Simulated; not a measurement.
# TaCuN2: a trial structure relaxed, part 3 of 3

Where does TaCuN2 go from the start given, structure reported for this formula (R-3m, No. 166)?

DFT PBE, scalar-relativistic, plane waves, PAW. Earlier steps stand in the parts before.

### Step 4. Full relaxation

Input file input.yaml:

```yaml
crystal:
  lattice:
    - [1.5771927492, 0.9105926583, 5.8403838933]
    - [-1.5771927492, 0.9105926583, 5.8403838933]
    - [0.0, -1.8211853166, 5.8403838933]
  atoms:
    - { symbol: Ta, position: [0.5, 0.5, 0.5] }
    - { symbol: Cu, position: [0.0, 0.0, 0.0] }
    - { symbol: "N", position: [0.1060687835, 0.1060687835, 0.1060687835] }
    - { symbol: "N", position: [0.8939312165, 0.8939312165, 0.8939312165] }
basis:
  ecutwfc: 420
kpoints:
  mp_grid: { grid: [12, 12, 12] }
hamiltonian:
  xc: pbe
scf:
  occupations: { method: gaussian, width: 0.02 }
output:
  forces: true
  stress: true
  eigenvalues: true
relax:
  adjacent_minimum: "off"
  f_tol: 0.01
  max_steps: 80
  cell: { stress_tol: 0.05 }
```

Command:

```console
$ dft run input.yaml --threads 1 --pin off --max-ram 2560MiB --backend cpu --events-out ev --progress --plain --runs-dir out
```

The program printed:

```text
Warning: RAYON_NUM_THREADS=1 ignored (pool sized by the plan → 1); use --threads N
basis.fft_grid_basis auto: the FFT boxes are laid along the combinations [[1, 0, -1], [0, 1, -1], [0, 0, 1]] of the cell's own vectors, 3.154, 3.154 and 6.118 Å long. The dense box has 24×24×45 points. Along the cell's own vectors, as sized, it would have 45×45×45, 3.52 times as many. Of the 12 symmetry operations that the crystal satisfies within crystal.symmetry.tolerance (time reversal apart; of a slab, those that keep its plane) the dense box along the cell's own vectors carries 12, and the one as laid loses 8 of those. basis.fft_grid_basis: typed keeps the cell's own vectors: state it where this run's energies or levels are differenced outside the engine with another run's, or held beside a run that keeps those vectors.
Engine: dft, aarch64-unknown-linux-gnu
Pseudopotentials: kind: paw
Pseudopotential: Ta, paw, valence charge 13, recommended cutoff 420 eV (normal), Ta.paw
Pseudopotential: Cu, paw, valence charge 19, recommended cutoff 420 eV (normal), Cu.paw
Pseudopotential: N, paw, valence charge 5, recommended cutoff 420 eV (normal), N.paw
Functional definition: PBE
  parameter kappa = 0.804
  parameter beta = 0.06672455060314922
  exchange = pbe_x(kappa = kappa, mu = beta*pi^2/3)
  correlation = pbe_c(beta = beta)
Crystal: 4 atoms, lattice volume = 50.327 Å³
Basis set: ecut = 420 eV, 991 PW (Γ), FFT grids on a1−a3, a2−a3, a3, exchange–correlation on 48×48×90 points (8 copies of the dense FFT grid, shifted against one another)
Bands: 26, of which v1, the nominal top of the filled ones, is band 21 counted from 1 (20 counted from 0)
Symmetry: 12 space group operations
Space group: R-3m (ITA 166), of the structure as read, at distance tolerance 3.7e-5 Å
k-points: 189 of 1728
Non-local potential: Ta, projectors of the file, l = 0: 3, l = 1: 2, l = 2: 2, l = 3: 1
Non-local potential: Cu, projectors of the file, l = 0: 3, l = 1: 2, l = 2: 3, l = 3: 1
Non-local potential: N, projectors of the file, l = 0: 2, l = 1: 2, l = 2: 1
PAW form: soft (Blöchl's): semilocal exchange-correlation on the pseudo side does not see the compensation charge
PAW one-centre angular grid: Ta, 590 points (default); XC on 64 Gauss nodes
PAW one-centre angular grid: Cu, 590 points (default); XC on 64 Gauss nodes
PAW one-centre angular grid: N, 110 points (default); XC on 64 Gauss nodes
Initial density: superposition of atomic densities (neutral atoms: chi_scale 0, normalization atom), corrected by the library's trained network
Initial wavefunctions: pseudopotential atomic-orbital guess
Functional: x = pbe(κ = 0.804, μ = 0.2195149727645171), c = pbe(β = 0.06672455060314922)
SCF iter   1: F=—  HF=-17327.563672 eV  |F-HF|=—  |Δ(HF+E_count)|=         —  Δρ=3.46e-3  dr2=4.47e-3  ethr=1.77e-3  ⟨swp⟩=6.0  Hψ=20075  notcnv=0
preconditioner: auto → none  [insulator: Δε(μ)=0.527 eV  Ē_g=8.433 eV  σ=0.020 eV  W_gap=1.00  n_scr=16 (ndim 8)  ℏωp=26.7 eV  f_vac=0.003  D(μ)=0.00/eV (n_scr^D=0)  ε∞_Penn≈11.0]
SCF iter   2: F=—  HF=-17327.564628 eV  |F-HF|=—  |Δ(HF+E_count)|=   9.55e-4  Δρ=1.38e-3  dr2=5.04e-4  ethr=1.06e-5  ⟨swp⟩=2.0  Hψ=10011  notcnv=0  defer=185
SCF iter   3: F=—  HF=-17327.564684 eV  |F-HF|=—  |Δ(HF+E_count)|=   5.69e-5  Δρ=7.74e-4  dr2=1.75e-4  ethr=1.20e-6  ⟨swp⟩=2.0  Hψ=9059  notcnv=0  defer=185
SCF iter   4: F=—  HF=-17327.564698 eV  |F-HF|=—  |Δ(HF+E_count)|=   1.39e-5  Δρ=1.07e-4  dr2=3.45e-6  ethr=4.16e-7  ⟨swp⟩=2.1  Hψ=6778  notcnv=0  defer=185
SCF iter   5: F=—  HF=-17327.564693 eV  |F-HF|=—  |Δ(HF+E_count)|=   5.04e-6  Δρ=2.35e-5  dr2=1.83e-7  ethr=8.23e-9  ⟨swp⟩=2.0  Hψ=7182  notcnv=0  defer=185
SCF iter   6: F=-17327.564693 eV  HF=-17327.564693 eV  |F-HF|=1.01e-8  |Δ(HF+E_count)|=   1.23e-7  Δρ=6.20e-6  dr2=9.33e-9  ethr=2.38e-10  ⟨swp⟩=7.6  Hψ=19105  notcnv=0
SCF 1 converged in 6 iterations: F = -17327.564693 eV  dr2 = 9.33e-9
relax step   1: F+E_penalty+E_count = -17327.56469343 eV  Δ(F+E_penalty+E_count) = +0.000e0 eV  max|allowed force component| = 1.776e-2 eV/Å  Δτ_max = 0.0000 Å  P = +0.054 GPa  Ω = 50.327 Å³  (6 SCF iters, dr2 threshold 1.00e-7 eV, accepted)
Crystal: 4 atoms, lattice volume = 50.323 Å³
Initial density: handed on by an earlier stage of this run
Initial wavefunctions: those handed on with the density
iter 1 solved again at ethr=3.56e-8 eV; its pass at ethr=3.10e-3 eV (dr2=1.49e-5 eV) is discarded
SCF iter   1: F=—  HF=-17327.564726 eV  |F-HF|=—  |Δ(HF+E_count)|=         —  Δρ=1.80e-4  dr2=1.43e-5  ethr=3.56e-8  ⟨swp⟩=2.2  Hψ=25619  notcnv=0
preconditioner: auto → none  [insulator: Δε(μ)=0.497 eV  Ē_g=8.415 eV  σ=0.020 eV  W_gap=1.00  n_scr=16 (ndim 8)  ℏωp=26.7 eV  f_vac=0.002  D(μ)=0.00/eV (n_scr^D=0)  ε∞_Penn≈11.1]
SCF iter   2: F=—  HF=-17327.564713 eV  |F-HF|=—  |Δ(HF+E_count)|=   1.28e-5  Δρ=5.66e-5  dr2=1.59e-6  ethr=3.40e-8  ⟨swp⟩=2.1  Hψ=6700  notcnv=0
SCF iter   3: F=—  HF=-17327.564713 eV  |F-HF|=—  |Δ(HF+E_count)|=   1.11e-7  Δρ=4.68e-5  dr2=6.26e-7  ethr=3.80e-9  ⟨swp⟩=2.0  Hψ=8252  notcnv=0
iter 4 did not close the SCF: its close was put off for the readings that it lacked (scf_convergence_deferred on its scf_iter line)
SCF iter   4: F=-17327.564713 eV  HF=-17327.564713 eV  |F-HF|=3.06e-9  |Δ(HF+E_count)|=   1.33e-7  Δρ=7.32e-6  dr2=8.52e-9  ethr=1.49e-9  ⟨swp⟩=2.0  Hψ=6651  notcnv=0
iter 5 did not close the SCF: its close was put off for the readings that it lacked (scf_convergence_deferred on its scf_iter line)
SCF iter   5: F=-17327.564713 eV  HF=-17327.564713 eV  |F-HF|=2.44e-10  |Δ(HF+E_count)|=   4.10e-9  Δρ=1.36e-6  dr2=4.45e-10  ethr=2.03e-11  ⟨swp⟩=2.2  Hψ=7495  notcnv=0
SCF iter   6: F=-17327.564713 eV  HF=-17327.564713 eV  |F-HF|=0.00e0  |Δ(HF+E_count)|=  3.27e-11  Δρ=2.19e-7  dr2=7.36e-12  ethr=1.06e-12  ⟨swp⟩=1.9  Hψ=13271  notcnv=0
SCF 2 converged in 6 iterations: F = -17327.564713 eV  dr2 = 7.36e-12
relax step   2: F+E_penalty+E_count = -17327.56471280 eV  Δ(F+E_penalty+E_count) = -1.937e-5 eV  max|allowed force component| = 6.564e-3 eV/Å  Δτ_max = 0.0011 Å  P = +0.004 GPa  Ω = 50.323 Å³  energy of the carried Pulay correction = +1.156e-5 eV  (6 SCF iters, dr2 threshold 2.81e-8 eV, accepted)
Crystal: 4 atoms, lattice volume = 50.333 Å³
iter 1 solved again at ethr=1.12e-8 eV; its pass at ethr=3.10e-3 eV (dr2=4.72e-6 eV) is discarded
SCF iter   1: F=—  HF=-17327.564706 eV  |F-HF|=—  |Δ(HF+E_count)|=         —  Δρ=9.62e-5  dr2=5.02e-6  ethr=1.12e-8  ⟨swp⟩=2.2  Hψ=25563  notcnv=0
preconditioner: auto → none  [insulator: Δε(μ)=0.502 eV  Ē_g=8.416 eV  σ=0.020 eV  W_gap=1.00  n_scr=16 (ndim 8)  ℏωp=26.7 eV  f_vac=0.002  D(μ)=0.00/eV (n_scr^D=0)  ε∞_Penn≈11.1]
SCF iter   2: F=—  HF=-17327.564695 eV  |F-HF|=—  |Δ(HF+E_count)|=   1.16e-5  Δρ=2.54e-5  dr2=3.80e-7  ethr=1.12e-8  ⟨swp⟩=2.2  Hψ=5691  notcnv=0
SCF iter   3: F=—  HF=-17327.564694 eV  |F-HF|=—  |Δ(HF+E_count)|=   4.42e-8  Δρ=2.39e-5  dr2=1.67e-7  ethr=9.05e-10  ⟨swp⟩=2.0  Hψ=8655  notcnv=0
iter 4 did not close the SCF: its close was put off for the readings that it lacked (scf_convergence_deferred on its scf_iter line)
SCF iter   4: F=-17327.564694 eV  HF=-17327.564694 eV  |F-HF|=4.18e-10  |Δ(HF+E_count)|=   3.61e-8  Δρ=3.72e-6  dr2=2.36e-9  ethr=3.98e-10  ⟨swp⟩=2.0  Hψ=6463  notcnv=0
iter 5 did not close the SCF: its close was put off for the readings that it lacked (scf_convergence_deferred on its scf_iter line)
SCF iter   5: F=-17327.564694 eV  HF=-17327.564694 eV  |F-HF|=1.38e-10  |Δ(HF+E_count)|=  8.04e-10  Δρ=8.93e-7  dr2=2.26e-10  ethr=5.62e-12  ⟨swp⟩=2.1  Hψ=6923  notcnv=0
SCF iter   6: F=-17327.564694 eV  HF=-17327.564694 eV  |F-HF|=0.00e0  |Δ(HF+E_count)|=  1.82e-11  Δρ=9.46e-8  dr2=1.81e-12  ethr=1.00e-12  ⟨swp⟩=1.6  Hψ=12736  notcnv=0
SCF 3 converged in 6 iterations: F = -17327.564694 eV  dr2 = 1.81e-12
relax step   3: F+E_penalty+E_count = -17327.56469446 eV  Δ(F+E_penalty+E_count) = +1.834e-5 eV  max|allowed force component| = 5.497e-4 eV/Å  Δτ_max = 0.0005 Å  P = -0.013 GPa  Ω = 50.333 Å³  energy of the carried Pulay correction = -1.572e-5 eV  (6 SCF iters, dr2 threshold 1.48e-8 eV, accepted)
Initial wavefunctions: pseudopotential atomic-orbital guess (no wavefunctions were taken with the density)
iter 1 solved again at ethr=9.71e-8 eV; its pass at ethr=3.10e-3 eV (dr2=4.08e-5 eV) is discarded
SCF iter   1: F=—  HF=-17327.564687 eV  |F-HF|=—  |Δ(HF+E_count)|=         —  Δρ=8.40e-5  dr2=7.39e-8  ethr=9.71e-8  ⟨swp⟩=3.3  Hψ=33170  notcnv=0
preconditioner: auto → none  [insulator: Δε(μ)=0.501 eV  Ē_g=8.415 eV  σ=0.020 eV  W_gap=1.00  n_scr=16 (ndim 8)  ℏωp=26.7 eV  f_vac=0.002  D(μ)=0.00/eV (n_scr^D=0)  ε∞_Penn≈11.1]
SCF iter   2: F=—  HF=-17327.564704 eV  |F-HF|=—  |Δ(HF+E_count)|=   1.64e-5  Δρ=4.20e-5  dr2=1.88e-8  ethr=1.76e-10  ⟨swp⟩=2.5  Hψ=8681  notcnv=0
SCF iter   3: F=—  HF=-17327.564711 eV  |F-HF|=—  |Δ(HF+E_count)|=   7.37e-6  Δρ=2.52e-6  dr2=1.64e-9  ethr=4.49e-11  ⟨swp⟩=1.1  Hψ=4941  notcnv=0
SCF iter   4: F=—  HF=-17327.564711 eV  |F-HF|=—  |Δ(HF+E_count)|=   8.97e-9  Δρ=4.25e-7  dr2=6.30e-11  ethr=3.91e-12  ⟨swp⟩=2.1  Hψ=7125  notcnv=0
iter 5 did not close the SCF: its close was put off for the readings that it lacked (scf_convergence_deferred on its scf_iter line)
SCF iter   5: F=-17327.564711 eV  HF=-17327.564711 eV  |F-HF|=1.46e-11  |Δ(HF+E_count)|=  3.64e-12  Δρ=2.13e-7  dr2=1.25e-11  ethr=1.00e-12  ⟨swp⟩=1.0  Hψ=4914  notcnv=0
iter 6 did not close the SCF: its close was put off for the readings that it lacked (scf_convergence_deferred on its scf_iter line)
SCF iter   6: F=-17327.564711 eV  HF=-17327.564711 eV  |F-HF|=7.28e-12  |Δ(HF+E_count)|=  3.64e-12  Δρ=1.08e-7  dr2=3.34e-12  ethr=1.00e-12  ⟨swp⟩=1.0  Hψ=4914  notcnv=0
iter 7 did not close the SCF: its close was put off for the readings that it lacked (scf_convergence_deferred on its scf_iter line)
SCF iter   7: F=-17327.564711 eV  HF=-17327.564711 eV  |F-HF|=0.00e0  |Δ(HF+E_count)|=  7.28e-12  Δρ=4.92e-9  dr2=9.88e-15  ethr=1.00e-12  ⟨swp⟩=1.0  Hψ=4914  notcnv=0
iter 8 did not close the SCF: its close was put off for the readings that it lacked (scf_convergence_deferred on its scf_iter line)
SCF iter   8: F=-17327.564711 eV  HF=-17327.564711 eV  |F-HF|=7.28e-12  |Δ(HF+E_count)|=    0.00e0  Δρ=1.77e-9  dr2=2.60e-15  ethr=1.00e-12  ⟨swp⟩=1.0  Hψ=4914  notcnv=0
SCF iter   9: F=-17327.564711 eV  HF=-17327.564711 eV  |F-HF|=7.28e-12  |Δ(HF+E_count)|=  7.28e-12  Δρ=1.44e-9  dr2=1.05e-15  ethr=1.00e-12  ⟨swp⟩=1.8  Hψ=11135  notcnv=0
SCF 4 converged in 9 iterations: F = -17327.564711 eV  dr2 = 1.05e-15
relax step   4: F+E_penalty+E_count = -17327.56471114 eV  Δ(F+E_penalty+E_count) = -1.668e-5 eV  max|allowed force component| = 5.434e-4 eV/Å  Δτ_max = 0.0000 Å  P = -0.013 GPa  Ω = 50.333 Å³  stress off target by 2.54e-2 GPa  SCF on the basis re-selected at this cell (its energy is not comparable with the rows above)  (9 SCF iters)
basis re-selected at this cell: Δ(F+E_penalty+E_count) = -1.668e-5 eV, ΔP = +0.000 GPa vs the last step (what re-selecting the basis moved, of the pressure what is left beyond the Pulay correction that the steps carried, after the strain that the cell walked since its last selection, with what the two solves' SCF thresholds leave and, on support functions, any second-order correction that the steps lacked; it is no measure of the basis error at this ecutwfc). This SCF's stress stands 2.54e-2 GPa from its target on what of the cell is left free (relax.cell.stress_tol is 5.00e-2 GPa) and its largest allowed force component is 5.43e-4 eV/Å (relax.f_tol is 1.00e-2 eV/Å): within both
SCF converged after 9 iterations
Free energy (F): -17327.564711 eV
Harris-Foulkes:  -17327.564711 eV  (|F-HF|=7.28e-12)
Internal energy: -17327.564711 eV  (E = F + TS)
E sigma→0 (E₀):  -17327.564711 eV
Fermi energy:    12.970801 eV
--- Per-component energies (eV) ---
  E_band       = -581.092775
  E_kinetic    = 923.977865
  E_local      = -6113.355106  (includes V_loc(G=0)·N_el)
  E_nonlocal   = 497.966950
  E_hartree    = 2593.562070
  E_xc         = -426.469738
  E_vxc        = -469.980423  (∫ρ·V_xc dr)
  E_paw        = -10316.026588  (= ΣΔE_a)
  E_vpaw       = -606.826899  (= ΣTr[D̂ρ^β])
  E_aug_tail   = 0.000699  (compensation charges beyond the density's cutoff)
  E_ewald      = -4487.220862
  E_smearing   = -0.000000  (= −TS)
  E_closure    = 0.000000  (closes the sum)
  Σ components = -17327.564711   (vs F -17327.564711, Δ=0.00e0)
--- Forces (eV/Å), atoms counted from 1 ---
  atom   1  Ta     0.00000000     0.00000000    -0.00000000
  atom   2  Cu    -0.00000000     0.00000000     0.00000000
  atom   3  N      0.00000000    -0.00000000    -0.00054341
  atom   4  N     -0.00000000     0.00000000     0.00054341
  max |Σ_I F_I| component: 1.85e-17 eV/Å
--- Stress (GPa, compression-positive) ---
       -0.006391       0.000000       0.000000
        0.000000      -0.006391      -0.000000
        0.000000      -0.000000      -0.025402
  P = ⅓ Tr σ = -0.0127 GPa (-0.127 kbar)
--- Band table (eV; the first three rows and the last of 189) ---
  k-point 0: bands = ["-99.1291", "-56.7317", "-56.4044", "-56.4044", "-56.1453", "-22.7153", "-22.4093", "-22.4093", "-3.4738", "-0.7989", "5.1727", "7.3675", "7.3675", "9.3475", "10.2862", "10.8321", "10.8321", "10.9980", "10.9980", "11.7120", "11.7120", "13.9752", "13.9752", "14.2390", "16.9229", "20.1532"]
  k-point 1: bands = ["-99.1290", "-56.7317", "-56.4048", "-56.4045", "-56.1432", "-22.7081", "-22.4503", "-22.4180", "-3.3446", "-0.8701", "5.3004", "7.2544", "7.4593", "9.3525", "10.4110", "10.7940", "10.8477", "10.9671", "11.0567", "11.2867", "11.4883", "14.1154", "14.3112", "14.3125", "17.0680", "19.5296"]
  k-point 2: bands = ["-99.1290", "-56.7316", "-56.4058", "-56.4048", "-56.1375", "-22.6886", "-22.5607", "-22.4418", "-2.9875", "-1.0576", "5.6623", "7.0660", "7.7019", "9.1888", "10.2308", "10.6254", "10.6291", "10.9114", "10.9597", "11.3210", "11.3833", "14.1976", "14.5696", "14.9742", "17.3319", "19.0275"]
  k-point 188: bands = ["-99.1290", "-56.7317", "-56.4044", "-56.4044", "-56.1453", "-22.7156", "-22.4093", "-22.4093", "-3.2934", "-1.2050", "6.4782", "7.4994", "7.4994", "8.2437", "9.4302", "10.1051", "10.1051", "10.8424", "10.8424", "12.7205", "12.7205", "13.9156", "13.9156", "15.6189", "17.3071", "19.3869"]
--- Relaxed structure (3 steps of the walk, 3 accepted, 1 SCFs on fresh bases) ---
  F+E_penalty+E_count = -17327.56471114 eV   max|allowed force component| = 5.434e-4 eV/Å   (the final SCF, on the basis selected at the relaxed cell)
  cell:  # Å, volume = 50.3332 Å³
    - [1.577023989818639, 0.9104952250402892, 5.842346698874168]
    - [-1.577023989818639, 0.9104952250402892, 5.842346698874168]
    - [-2.0031785828592707e-35, -1.8209904500805774, 5.842346698874168]
  atoms:
    - { symbol: Ta, position: [0.5000000000000001, 0.5000000000000001, 0.5000000000000001] }
    - { symbol: Cu, position: [3.0939808988962746e-21, 3.0939808988963152e-21, 3.0939808988962802e-21] }
    - { symbol: N, position: [0.10602913719190175, 0.10602913719190175, 0.10602913719190177] }
    - { symbol: N, position: [0.8939708628080985, 0.8939708628080985, 0.8939708628080982] }
```

Run time: 59 s. Hardware: 1 thread of Arm Neoverse V1, shared host; peak memory 0.49 GiB.

Step by step:

```csv
step,E - E(step 1) (eV/cell),largest force component (eV/Å),pressure (GPa),volume (Å³)
1,0.0000,0.0178,0.05,50.33
2,0.0000,0.0066,0.00,50.32
3,0.0000,0.0006,-0.01,50.33
4,0.0000,0.0005,-0.01,50.33
```

Step 1 is the start. Step 4 repeats the geometry before it on a plane-wave basis chosen anew for that cell, so its energy need not be comparable with the rows above.

Lengths and angles in the start's conventional setting:

|  | before | after | change |
| --- | --- | --- | --- |
| a (Å) | 3.154 | 3.154 | 0.0 % |
| b (Å) | 3.154 | 3.154 | 0.0 % |
| c (Å) | 17.521 | 17.527 | 0.0 % |
| volume (Å³/atom) | 12.58 | 12.58 | 0.0 % |
| shortest distance (Å) | 1.858 | 1.858 | 0.0 % |
| space group (0.01 Å) | R-3m | R-3m | same |

Forces and stress were held to the start's 12 operations: a distortion of lower symmetry was not tested.

### Step 5. Results

The summary covers parts 1 to 3. Changes of volume or cell count from the first structure of part 1.

Formation energies count from the elements, computed with the same settings in runs not shown here.

| quantity | value |
| --- | --- |
| cell (conventional) | a = 3.154 Å, b = 3.154 Å, c = 17.527 Å, α = 90.00°, β = 90.00°, γ = 120.00° |
| space group | R-3m (No. 166) |
| volume | 12.58 Å³/atom |
| gap on the mesh | 0.50 eV |
| formation energy from the elements | -0.528 eV/atom |

**Reading.** The space group stayed R-3m, and from the first guess the volume went from 12.38 to 12.58 Å³/atom. With -0.53 eV/atom it lies under the elements, which doesn't yet make it stable against other compounds of them. Spin-orbit coupling is left out, which matters for the bands of Ta.

The gaps are Kohn-Sham values of a semilocal functional, not quasiparticle or optical gaps. Such gaps usually fall short of the measured ones.
